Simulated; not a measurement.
# ZrS: the cost of one run

Program: an electronic-structure code. Level of theory: DFT PBE, scalar-relativistic, plane waves, PAW. These are calculated values, not measurements.

The COD entry's cell or inner coordinates are ideal or old and differ from later refinements, so a difference from it is no clean test against experiment.

2 further runs of the same task are left out: 2 set aside as unsound or not needed.

**1. The system as given**

Symmetry: Fm-3m, No. 225, cubic system. Conventional cell: a = 5.229 Å, b = 5.229 Å, c = 5.229 Å, α = 90.00°, β = 90.00°, γ = 90.00°. Zr (site symmetry m-3m) has 6 S at 2.61 Å as nearest neighbours. Around S (site symmetry m-3m) lie 6 Zr at 2.61 Å.

Structure file:

```cif
data_structure
_symmetry_space_group_name_H-M 'Fm-3m'
_symmetry_Int_Tables_number 225
_cell_length_a 5.2285
_cell_length_b 5.2285
_cell_length_c 5.2285
_cell_angle_alpha 90.000
_cell_angle_beta 90.000
_cell_angle_gamma 90.000
_cell_volume 142.93
loop_
_atom_site_label
_atom_site_type_symbol
_atom_site_symmetry_multiplicity
_atom_site_Wyckoff_symbol
_atom_site_fract_x
_atom_site_fract_y
_atom_site_fract_z
_atom_site_occupancy
Zr1 Zr 4 a 0.00000 0.00000 0.00000 1
S1 S 4 b 0.50000 0.00000 0.00000 1
```

This cell was relaxed beforehand with the same method: volume 17.87 Å³/atom, gap on the mesh none (metal).

**2. A bulk reference on a matched mesh**

To let mesh errors cancel, the bulk is computed in a cell built on the (111) plane.

File input.yaml:

```yaml
crystal:
  lattice:
    - [3.6971220907, 0.0, 0.0]
    - [-1.8485610453, 3.2018016514, 0.0]
    - [0.0, 0.0, 9.0560626389]
  atoms:
    - { symbol: Zr, position: [0.0, 0.0, 0.0] }
    - { symbol: S, position: [0.0, 0.0, 0.5] }
    - { symbol: Zr, position: [0.3333333333, 0.6666666667, 0.3333333333] }
    - { symbol: S, position: [0.6666666667, 0.3333333333, 0.1666666667] }
    - { symbol: Zr, position: [0.6666666667, 0.3333333333, 0.6666666667] }
    - { symbol: S, position: [0.3333333333, 0.6666666667, 0.8333333333] }
basis:
  ecutwfc: 420
kpoints:
  mp_grid: { grid: [12, 12, 4] }
hamiltonian:
  xc: pbe
scf:
  occupations: { method: gaussian, width: 0.1 }
output:
  forces: true
  stress: true
  eigenvalues: true
```

Command:

```bash
$ dft run input.yaml --threads 2 --pin off --max-ram 5120MiB --backend cpu --events-out ev --progress --plain --runs-dir out
```

Q: Estimate wall time and peak memory on 2 threads of Intel Xeon 6975P-C (Granite Rapids), shared host.

About 3.1 s, with a peak of 0.55 GiB.
